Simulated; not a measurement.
# C₂H₅NSi: single points with varied inputs

Aim: run C₂H₅NSi under a spread of inputs, and see what each costs and gives.

Computed with an electronic-structure code, Gaussian basis. Level: the settings change from run to run.

## 1. The molecule

An earlier PBE0-D4 in a triple-zeta def2 set relaxation fixed the geometry.

SMILES `C#C[SiH2]N`, 9 atoms, charge 0, spin multiplicity 1.

Atoms are counted from 1 here; the program's logs count them from 0.

Bond lengths: C1–C2 1.207 Å, C1–H5 1.066 Å, C2–Si3 1.836 Å, Si3–N4 1.713 Å, Si3–H6 1.482 Å, Si3–H7 1.482 Å, N4–H8 1.008 Å, N4–H9 1.008 Å. Angles: C2–C1–H5 179.8°, C1–C2–Si3 179.3°, C2–Si3–N4 115.3°, C2–Si3–H6 106.9°, C2–Si3–H7 106.9°, N4–Si3–H6 108.1°, N4–Si3–H7 108.2°, H6–Si3–H7 111.5°, Si3–N4–H8 119.5°, Si3–N4–H9 119.5°, H8–N4–H9 110.7°.

Coordinates:

```xyz
9
C2H5NSi
C     0.01350    0.60872   -2.34408
C     0.20863    0.45935   -1.16214
Si    0.48818    0.21771    0.63660
N    -0.59330   -0.86376    1.40729
H    -0.15662    0.74245   -3.38793
H     0.34643    1.54674    1.27692
H     1.86239   -0.31528    0.79110
H    -0.52763   -1.85125    1.21800
H    -1.55317   -0.59108    1.54715
```

## 2. PBE0-DH/def2-TZVP

Options: the search for lower states set to full.

Contents of in.yaml:

```yaml
crystal:
  periodic: [false, false, false]
  atoms:
    - {symbol: C, position_ang: [0.013505, 0.608723, -2.344079]}
    - {symbol: C, position_ang: [0.208628, 0.459347, -1.162138]}
    - {symbol: Si, position_ang: [0.488179, 0.217714, 0.636599]}
    - {symbol: N, position_ang: [-0.593303, -0.863763, 1.407286]}
    - {symbol: H, position_ang: [-0.156622, 0.742451, -3.387934]}
    - {symbol: H, position_ang: [0.346428, 1.546736, 1.276921]}
    - {symbol: H, position_ang: [1.862389, -0.315283, 0.791099]}
    - {symbol: H, position_ang: [-0.527632, -1.851247, 1.217998]}
    - {symbol: H, position_ang: [-1.553172, -0.591078, 1.547147]}
basis:
  gaussian: {orbitals: def2-TZVP}
hamiltonian: {xc: {name: PBE0-DH}}
scf: {lower_state_search: full}
```

Run with:

```bash
$ dft run in.yaml --threads 2 --pin off --events-out ev --progress --plain --max-ram 4352MiB
```

What it wrote:

```text
Functional definition: PBE0-DH
  name "PBE0-DH"
  cite "Brémond & Adamo, J. Chem. Phys. 135, 024106 (2011) doi:10.1063/1.3604569"
  cite "Perdew, Burke & Ernzerhof, Phys. Rev. Lett. 77, 3865 (1996) doi:10.1103/PhysRevLett.77.3865"
  parameter a = 1/2
  parameter c = 1/8
  exchange = (1 - a)*pbe_x + a*exact_x
  correlation = (1 - c)*pbe_c + c*(mp2_os + mp2_ss)
1059 factors; integrals over basis functions are off by at most 1.3e-3 eV
mean field evaluation 1: about -11506.5445 eV, gradient 5.5e1 eV
mean field evaluation 2: about -11506.6959 eV, gradient 5.5e1 eV
mean field evaluation 4: about -11512.7432 eV, gradient 5.3e0 eV
mean field evaluation 8: about -11512.8083 eV, gradient 8.5e-1 eV
mean field evaluation 16: about -11512.8100 eV, gradient 1.3e-4 eV
mean field -11512.80999777 eV, -423.0879637552 hartree, gradient 5.5e-6 eV, S^2 0.000000; 0 other end points of the search recorded, 0 dependent functions left out
8 core orbitals not correlated: weight in the atoms' cores, before any rotation towards them, 1.000 or more for the frozen orbitals, at most 0.000 for the correlated occupied ones
reference -11512.81001869 eV, -423.0879645241 hartree; 11, 11 occupied and 141, 141 virtual orbitals, 1059 factors
second order -21.09656744 eV of doubles, -0.00000000 eV of singles
Total energy: -11515.44708962 eV, -423.1848750933 hartree
```

Wall time 6.5 s (2 threads of Intel Xeon Platinum 8259CL at 2.50GHz, shared host).

## 3. B2PLYP/pcseg-2

Set apart from the defaults: atoms shaken by 0.03 Å, density fitting with def2-universal-jkfit.

Contents of in.yaml:

```yaml
crystal:
  periodic: [false, false, false]
  atoms:
    - {symbol: C, position_ang: [0.016086, 0.619008, -2.287414]}
    - {symbol: C, position_ang: [0.197570, 0.447476, -1.199784]}
    - {symbol: Si, position_ang: [0.497596, 0.242495, 0.673580]}
    - {symbol: N, position_ang: [-0.594581, -0.901664, 1.422177]}
    - {symbol: H, position_ang: [-0.160124, 0.745227, -3.422367]}
    - {symbol: H, position_ang: [0.362292, 1.622909, 1.294666]}
    - {symbol: H, position_ang: [1.944517, -0.350508, 0.731093]}
    - {symbol: H, position_ang: [-0.537160, -1.839110, 1.201931]}
    - {symbol: H, position_ang: [-1.517655, -0.621519, 1.537471]}
basis:
  gaussian: {orbitals: pcseg-2, fitting: {mean_field: def2-universal-jkfit}}
hamiltonian: {xc: {name: B2PLYP}}
```

The command is unchanged.

What it wrote, cut to the lines that bear on the results:

```text
Functional definition: B2PLYP
  name "B2PLYP"
  cite "Grimme, J. Chem. Phys. 124, 034108 (2006) doi:10.1063/1.2148954"
  cite "Becke, Phys. Rev. A 38, 3098 (1988) doi:10.1103/PhysRevA.38.3098"
  cite "Lee, Yang & Parr, Phys. Rev. B 37, 785 (1988) doi:10.1103/PhysRevB.37.785"
[...]
445 factors; integrals over basis functions are off by at most 1.3e0 eV
[...]
mean field -11511.06400457 eV, -423.0237996884 hartree, gradient 4.6e-6 eV, S^2 0.000000; 0 other end points of the search recorded, 0 dependent functions left out
8 core orbitals not correlated: weight in the atoms' cores, before any rotation towards them, 1.000 or more for the frozen orbitals, at most 0.000 for the correlated occupied ones
reference -11511.06418720 eV, -423.0238064001 hartree; 11, 11 occupied and 175, 175 virtual orbitals, 445 factors
second order -20.52809764 eV of doubles, -0.00000000 eV of singles
Total energy: -11516.60677357 eV, -423.2274926921 hartree
```

Run time: 4.2 s. Hardware: 2 threads of Intel Xeon Platinum 8259CL at 2.50GHz, shared host.

## 4. PBEsol/def2-TZVPP

Set apart from the defaults: multiplicity 3, restricted open-shell orbitals, a grid of angular degree 11, relativity set to none.

Contents of in.yaml:

```yaml
crystal:
  periodic: [false, false, false]
  atoms:
    - {symbol: C, position_ang: [0.013505, 0.608723, -2.344079]}
    - {symbol: C, position_ang: [0.208628, 0.459347, -1.162138]}
    - {symbol: Si, position_ang: [0.488179, 0.217714, 0.636599]}
    - {symbol: N, position_ang: [-0.593303, -0.863763, 1.407286]}
    - {symbol: H, position_ang: [-0.156622, 0.742451, -3.387934]}
    - {symbol: H, position_ang: [0.346428, 1.546736, 1.276921]}
    - {symbol: H, position_ang: [1.862389, -0.315283, 0.791099]}
    - {symbol: H, position_ang: [-0.527632, -1.851247, 1.217998]}
    - {symbol: H, position_ang: [-1.553172, -0.591078, 1.547147]}
basis:
  gaussian: {orbitals: def2-TZVPP, final_grid: {core_spheres: 5, valence_spheres: 4, degree: 11}}
magnetization: {spin_polarized: false, initial_magnetization: 2}
hamiltonian: {xc: {name: PBEsol}, pseudopotentials: {relativity: none}}
```

The command is unchanged.

What it wrote, cut to the lines that bear on the results:

```text
Functional definition: PBEsol
  name "PBEsol"
  cite "Perdew et al., Phys. Rev. Lett. 100, 136406 (2008) doi:10.1103/PhysRevLett.100.136406"
  cite "Perdew, Burke & Ernzerhof, Phys. Rev. Lett. 77, 3865 (1996) doi:10.1103/PhysRevLett.77.3865"
  parent pbesol
[...]
1098 factors; their error is unknown
[...]
mean field -11480.16851363 eV, -421.8884113383 hartree, gradient 5.6e-6 eV, S^2 2.000000; 12 other end points of the search recorded, 0 dependent functions left out
reference -11480.16854878 eV, -421.8884126298 hartree; 20, 18 occupied and 185, 187 virtual orbitals, 1098 factors
Total energy: -11480.16854878 eV, -421.8884126298 hartree
```

It took 24 s on 2 threads of Intel Xeon Platinum 8259CL at 2.50GHz, shared host; peak memory 0.52 GiB.

## 5. SPW92/cc-pVDZ

Set apart from the defaults: a point charge of 1.00 e beside it.

in.yaml, as its differences from that of step 4:

```diff
@@ -13,4 +13,4 @@
 basis:
-  gaussian: {orbitals: def2-TZVPP, final_grid: {core_spheres: 5, valence_spheres: 4, degree: 11}}
-magnetization: {spin_polarized: false, initial_magnetization: 2}
-hamiltonian: {xc: {name: PBEsol}, pseudopotentials: {relativity: none}}
+  gaussian: {orbitals: cc-pVDZ, point_charges: [{charge: 1.00, position_ang: [6.707, -0.348, 0.479]}]}
+hamiltonian: {xc: {name: SPW92}}
+output: {forces: true}
```

Launched as before.

What it wrote, cut to the lines that bear on the results:

```text
Functional definition: SPW92
  name "SPW92"
  cite "Dirac, Proc. Camb. Phil. Soc. 26, 376 (1930) doi:10.1017/S0305004100016108"
  cite "Slater, Phys. Rev. 81, 385 (1951) doi:10.1103/PhysRev.81.385"
  cite "Perdew & Wang, Phys. Rev. B 45, 13244 (1992) doi:10.1103/PhysRevB.45.13244"
[...]
1086 factors; their error is unknown
[...]
mean field -11457.34347336 eV, -421.0496065797 hartree, gradient 5.4e-5 eV, S^2 0.000000; 0 other end points of the search recorded, 0 dependent functions left out
[...]
reference -11457.34350784 eV, -421.0496078466 hartree; 19, 19 occupied and 66, 66 virtual orbitals, 1086 factors
Total energy: -11457.34350784 eV, -421.0496078466 hartree
Atom 0 at     0.013505     0.608723    -2.344079 Å, force    -0.179137     0.156101    -1.283408 eV/Å
Atom 1 at     0.208628     0.459347    -1.162138 Å, force     0.464475    -0.238538     1.890391 eV/Å
Atom 2 at     0.488179     0.217714     0.636599 Å, force    -0.509940     0.101810    -0.433662 eV/Å
Atom 3 at    -0.593303    -0.863763     1.407286 Å, force     0.588013     0.210224     0.380229 eV/Å
Atom 4 at    -0.156622     0.742451    -3.387934 Å, force    -0.164280     0.096240    -0.746218 eV/Å
Atom 5 at     0.346428     1.546736     1.276921 Å, force     0.036306     0.393981     0.221964 eV/Å
Atom 6 at     1.862389    -0.315283     0.791099 Å, force     0.555915    -0.205692     0.082406 eV/Å
Atom 7 at    -0.527632    -1.851247     1.217998 Å, force     0.028619    -0.791297    -0.198486 eV/Å
Atom 8 at    -1.553172    -0.591078     1.547147 Å, force    -0.779037     0.269500     0.089358 eV/Å
Dipole moment:    -0.402407    -0.177509    -0.089944 e Å
```

Wall time 0.95 s (2 threads of Intel Xeon Platinum 8259CL at 2.50GHz, shared host).

Largest force 1.961 eV/Å, dipole 2.16 D.

## 6. wPBEh/6-31G

Set apart from the defaults: charge +1, multiplicity 2, finite nuclei.

in.yaml, as its differences from that of step 5:

```diff
@@ -13,4 +13,6 @@
 basis:
-  gaussian: {orbitals: cc-pVDZ, point_charges: [{charge: 1.00, position_ang: [6.707, -0.348, 0.479]}]}
-hamiltonian: {xc: {name: SPW92}}
+  gaussian: {orbitals: 6-31G, nuclear_model: gaussian}
+total_charge: 1
+magnetization: {spin_polarized: true, initial_magnetization: 1}
+hamiltonian: {xc: {name: wPBEh}}
 output: {forces: true}
```

The command is unchanged.

What it wrote, cut to the lines that bear on the results:

```text
Functional definition: wPBEh
  name "wPBEh"
  cite "Heyd, Scuseria & Ernzerhof, J. Chem. Phys. 118, 8207 (2003) doi:10.1063/1.1564060"
  cite "Krukau, Vydrov, Izmaylov & Scuseria, J. Chem. Phys. 125, 224106 (2006) doi:10.1063/1.2404663"
  cite "Heyd & Scuseria, J. Chem. Phys. 120, 7274 (2004) doi:10.1063/1.1668634"
  cite "Ernzerhof & Perdew, J. Chem. Phys. 109, 3313 (1998) doi:10.1063/1.476928"
  cite "Perdew, Burke & Ernzerhof, Phys. Rev. Lett. 77, 3865 (1996) doi:10.1103/PhysRevLett.77.3865"
  parent pbe
[...]
686 factors; integrals over basis functions are off by at most 2.6e-4 eV
103 factors; integrals over basis functions are off by at most 3.2e-7 eV
[...]
mean field -11502.62660875 eV, -422.7137311112 hartree, gradient 3.5e-6 eV, S^2 0.759631; 6 other end points of the search recorded, 0 dependent functions left out
[...]
reference -11502.62664016 eV, -422.7137322654 hartree; 19, 18 occupied and 31, 32 virtual orbitals, 686 factors
Total energy: -11502.62664016 eV, -422.7137322654 hartree
Atom 0 at     0.013505     0.608723    -2.344079 Å, force    -0.527463     0.171348    -2.304438 eV/Å
Atom 1 at     0.208628     0.459347    -1.162138 Å, force    -0.264195    -0.816059     2.303558 eV/Å
Atom 2 at     0.488179     0.217714     0.636599 Å, force     3.731500     3.239859    -0.771490 eV/Å
Atom 3 at    -0.593303    -0.863763     1.407286 Å, force    -2.326714    -1.764055    -0.498480 eV/Å
Atom 4 at    -0.156622     0.742451    -3.387934 Å, force     0.086649     0.122834    -0.199839 eV/Å
Atom 5 at     0.346428     1.546736     1.276921 Å, force    -0.226154     0.004463     0.173754 eV/Å
Atom 6 at     1.862389    -0.315283     0.791099 Å, force    -0.005944    -0.266118     0.103482 eV/Å
Atom 7 at    -0.527632    -1.851247     1.217998 Å, force     0.190441    -0.867516     0.460340 eV/Å
Atom 8 at    -1.553172    -0.591078     1.547147 Å, force    -0.658121     0.175246     0.733112 eV/Å
Dipole moment:    -0.516287    -0.443256     0.087878 e Å
```

Wall time 6 s (2 threads of Intel Xeon Platinum 8259CL at 2.50GHz, shared host).

Largest force 5.002 eV/Å, ⟨S²⟩ 0.760.

## 7. B2PLYP/def2-TZVP

Options: a grid of angular degree 23, the search for lower states set to full.

in.yaml, as its differences from that of step 6:

```diff
@@ -13,6 +13,5 @@
 basis:
-  gaussian: {orbitals: 6-31G, nuclear_model: gaussian}
-total_charge: 1
-magnetization: {spin_polarized: true, initial_magnetization: 1}
-hamiltonian: {xc: {name: wPBEh}}
+  gaussian: {orbitals: def2-TZVP, final_grid: {core_spheres: 8, valence_spheres: 7, degree: 23}}
+hamiltonian: {xc: {name: B2PLYP}}
+scf: {lower_state_search: full}
 output: {forces: true}
```

The command is unchanged.

What it wrote, cut to the lines that bear on the results:

```text
Functional definition: B2PLYP
  name "B2PLYP"
  cite "Grimme, J. Chem. Phys. 124, 034108 (2006) doi:10.1063/1.2148954"
  cite "Becke, Phys. Rev. A 38, 3098 (1988) doi:10.1103/PhysRevA.38.3098"
  cite "Lee, Yang & Parr, Phys. Rev. B 37, 785 (1988) doi:10.1103/PhysRevB.37.785"
[...]
1059 factors; integrals over basis functions are off by at most 1.3e-3 eV
[...]
mean field -11511.79724046 eV, -423.0507456104 hartree, gradient 7.4e-6 eV, S^2 0.000000; 0 other end points of the search recorded, 0 dependent functions left out
8 core orbitals not correlated: weight in the atoms' cores, before any rotation towards them, 1.000 or more for the frozen orbitals, at most 0.000 for the correlated occupied ones
reference -11511.79741488 eV, -423.0507520202 hartree; 11, 11 occupied and 141, 141 virtual orbitals, 1059 factors
second order -20.86023325 eV of doubles, -0.00000000 eV of singles
[...]
Total energy: -11517.42967786 eV, -423.2577338670 hartree
Atom 0 at     0.013505     0.608723    -2.344079 Å, force    -0.119463     0.092080    -0.725853 eV/Å
Atom 1 at     0.208628     0.459347    -1.162138 Å, force     0.095900    -0.067596     0.558466 eV/Å
Atom 2 at     0.488179     0.217714     0.636599 Å, force     0.200008     0.145305     0.067072 eV/Å
Atom 3 at    -0.593303    -0.863763     1.407286 Å, force    -0.047929    -0.047617     0.033076 eV/Å
Atom 4 at    -0.156622     0.742451    -3.387934 Å, force     0.016891    -0.012329     0.100016 eV/Å
Atom 5 at     0.346428     1.546736     1.276921 Å, force     0.012051    -0.126193    -0.052273 eV/Å
Atom 6 at     1.862389    -0.315283     0.791099 Å, force    -0.128747     0.046694    -0.007139 eV/Å
Atom 7 at    -0.527632    -1.851247     1.217998 Å, force    -0.007923    -0.023044     0.011284 eV/Å
Atom 8 at    -1.553172    -0.591078     1.547147 Å, force    -0.020787    -0.007301     0.015353 eV/Å
Dipole moment:    -0.235365    -0.163021    -0.109380 e Å
```

Run time: 8 s. Hardware: 2 threads of Intel Xeon Platinum 8259CL at 2.50GHz, shared host; peak memory 0.52 GiB.

Largest force 0.741 eV/Å, dipole 1.47 D.

## 8. B2PLYP/def2-SVPD

in.yaml, as its differences from that of step 7:

```diff
@@ -13,5 +13,3 @@
 basis:
-  gaussian: {orbitals: def2-TZVP, final_grid: {core_spheres: 8, valence_spheres: 7, degree: 23}}
+  gaussian: {orbitals: def2-SVPD}
 hamiltonian: {xc: {name: B2PLYP}}
-scf: {lower_state_search: full}
-output: {forces: true}
```

Same command.

What it wrote, cut to the lines that bear on the results:

```text
Functional definition: B2PLYP
  name "B2PLYP"
  cite "Grimme, J. Chem. Phys. 124, 034108 (2006) doi:10.1063/1.2148954"
  cite "Becke, Phys. Rev. A 38, 3098 (1988) doi:10.1103/PhysRevA.38.3098"
  cite "Lee, Yang & Parr, Phys. Rev. B 37, 785 (1988) doi:10.1103/PhysRevB.37.785"
[...]
1227 factors; integrals over basis functions are off by at most 1.1e-3 eV
[...]
mean field -11504.98361466 eV, -422.8003494809 hartree, gradient 5.3e-6 eV, S^2 0.000000; 0 other end points of the search recorded, 0 dependent functions left out
8 core orbitals not correlated: weight in the atoms' cores, before any rotation towards them, 1.000 or more for the frozen orbitals, at most 0.000 for the correlated occupied ones
reference -11504.98378887 eV, -422.8003558828 hartree; 11, 11 occupied and 105, 105 virtual orbitals, 1227 factors
second order -18.44735174 eV of doubles, -0.00000000 eV of singles
Total energy: -11509.96457384 eV, -422.9833963544 hartree
```

Wall time 3.8 s (2 threads of Intel Xeon Platinum 8259CL at 2.50GHz, shared host).

## 9. SVWN5/aug-cc-pVTZ

Set apart from the defaults: density fitting with def2-universal-jkfit.

in.yaml, as its differences from that of step 8:

```diff
@@ -13,3 +13,4 @@
 basis:
-  gaussian: {orbitals: def2-SVPD}
-hamiltonian: {xc: {name: B2PLYP}}
+  gaussian: {orbitals: aug-cc-pVTZ, fitting: {mean_field: def2-universal-jkfit}}
+hamiltonian: {xc: {name: SVWN5}}
+output: {forces: true}
```

Same command.

What it wrote, cut to the lines that bear on the results:

```text
Functional definition: SVWN5
  name "SVWN5"
  cite "Dirac, Proc. Camb. Phil. Soc. 26, 376 (1930) doi:10.1017/S0305004100016108"
  cite "Slater, Phys. Rev. 81, 385 (1951) doi:10.1103/PhysRev.81.385"
  cite "Vosko, Wilk & Nusair, Can. J. Phys. 58, 1200 (1980) doi:10.1139/p80-159"
[...]
445 factors; integrals over basis functions are off by at most 1.1e0 eV
[...]
mean field -11459.91899235 eV, -421.1442551566 hartree, gradient 4.0e-5 eV, S^2 0.000000; 0 other end points of the search recorded, 0 dependent functions left out
[...]
reference -11459.91905713 eV, -421.1442575375 hartree; 19, 19 occupied and 284, 284 virtual orbitals, 445 factors
Total energy: -11459.91905713 eV, -421.1442575375 hartree
Atom 0 at     0.013505     0.608723    -2.344079 Å, force    -0.020262     0.015363    -0.122002 eV/Å
Atom 1 at     0.208628     0.459347    -1.162138 Å, force     0.103956    -0.073178     0.604968 eV/Å
Atom 2 at     0.488179     0.217714     0.636599 Å, force    -0.134571    -0.032041    -0.297255 eV/Å
Atom 3 at    -0.593303    -0.863763     1.407286 Å, force     0.323764     0.250656     0.049277 eV/Å
Atom 4 at    -0.156622     0.742451    -3.387934 Å, force    -0.059559     0.042319    -0.348190 eV/Å
Atom 5 at     0.346428     1.546736     1.276921 Å, force    -0.021754     0.187250     0.094363 eV/Å
Atom 6 at     1.862389    -0.315283     0.791099 Å, force     0.194207    -0.078037     0.025163 eV/Å
Atom 7 at    -0.527632    -1.851247     1.217998 Å, force     0.052515    -0.457690    -0.081897 eV/Å
Atom 8 at    -1.553172    -0.591078     1.547147 Å, force    -0.438298     0.145357     0.075573 eV/Å
Dipole moment:    -0.217614    -0.156058    -0.080686 e Å
```

It took 3.1 s on 2 threads of Intel Xeon Platinum 8259CL at 2.50GHz, shared host.

Largest force 0.618 eV/Å, dipole 1.34 D.

## 10. B3LYP5/pcseg-2

in.yaml, as its differences from that of step 9:

```diff
@@ -13,4 +13,3 @@
 basis:
-  gaussian: {orbitals: aug-cc-pVTZ, fitting: {mean_field: def2-universal-jkfit}}
-hamiltonian: {xc: {name: SVWN5}}
-output: {forces: true}
+  gaussian: {orbitals: pcseg-2}
+hamiltonian: {xc: {name: B3LYP5}}
```

Launched as before.

What it wrote:

```text
Functional definition: B3LYP5
  name "B3LYP5"
  cite "Stephens, Devlin, Chabalowski & Frisch, J. Phys. Chem. 98, 11623 (1994) doi:10.1021/j100096a001"
  cite "Becke, Phys. Rev. A 38, 3098 (1988) doi:10.1103/PhysRevA.38.3098"
  cite "Lee, Yang & Parr, Phys. Rev. B 37, 785 (1988) doi:10.1103/PhysRevB.37.785"
  cite "Vosko, Wilk & Nusair, Can. J. Phys. 58, 1200 (1980) doi:10.1139/p80-159"
  parameter a0 = 0.2
  parameter ax = 0.72
  parameter ac = 0.81
  exchange = (1 - a0 - ax)*slater_x + ax*b88_x + a0*exact_x
  correlation = (1 - ac)*vwn5_c + ac*lyp_c
1015 factors; their error is unknown
mean field evaluation 1: about -11509.1350 eV, gradient 7.6e1 eV
mean field evaluation 2: about -11496.2411 eV, gradient 1.0e2 eV
mean field evaluation 4: about -11520.8443 eV, gradient 8.0e0 eV
mean field evaluation 8: about -11521.0051 eV, gradient 3.6e-1 eV
mean field -11521.00523907 eV, -423.3891333180 hartree, gradient 6.6e-5 eV, S^2 0.000000; 0 other end points of the search recorded, 0 dependent functions left out
reference -11521.00552335 eV, -423.3891437652 hartree; 19, 19 occupied and 175, 175 virtual orbitals, 1015 factors
Total energy: -11521.00552335 eV, -423.3891437652 hartree
```

Wall time 3 s (2 threads of Intel Xeon Platinum 8259CL at 2.50GHz, shared host).

## 11. The runs in one table

| level | charge | multiplicity | geometry | functions | energy (eV) | time |
| --- | --- | --- | --- | --- | --- | --- |
| PBE0-DH/def2-TZVP | 0 | 1 | relaxed | 160 | -11515.447 | 6.5 s |
| B2PLYP/pcseg-2 | 0 | 1 | shaken | 194 | -11516.607 | 4.2 s |
| PBEsol/def2-TZVPP | 0 | 3 | relaxed | 205 | -11480.169 | 24 s |
| SPW92/cc-pVDZ | 0 | 1 | relaxed, point charge | 85 | -11457.344 | 0.95 s |
| wPBEh/6-31G | 1 | 2 | relaxed | 50 | -11502.627 | 6 s |
| B2PLYP/def2-TZVP | 0 | 1 | relaxed | 160 | -11517.430 | 8 s |
| B2PLYP/def2-SVPD | 0 | 1 | relaxed | 124 | -11509.965 | 3.8 s |
| SVWN5/aug-cc-pVTZ | 0 | 1 | relaxed | 303 | -11459.919 | 3.1 s |
| B3LYP5/pcseg-2 | 0 | 1 | relaxed | 194 | -11521.006 | 3 s |

## 12. Outcome

| quantity | value |
| --- | --- |
| runs | 9 |
| quickest | SPW92/cc-pVDZ, 0.95 s |
| slowest | PBEsol/def2-TZVPP, 24 s |
| spread of total energies, same state and geometry | 61.1 eV |
| dipole, same state and geometry | 1.34 to 1.47 D |

**Reading.** Run time spans a factor of 25, from SPW92/cc-pVDZ to PBEsol/def2-TZVPP. The jobs differ in tasks and options as well as level. The totals spread over 61 eV; they can't be compared across methods or bases. At the PBE0-D4/def2-TZVP geometry and in the same state, runs without warnings or point charges leave forces up to 0.74 eV/Å (B2PLYP/def2-TZVP).
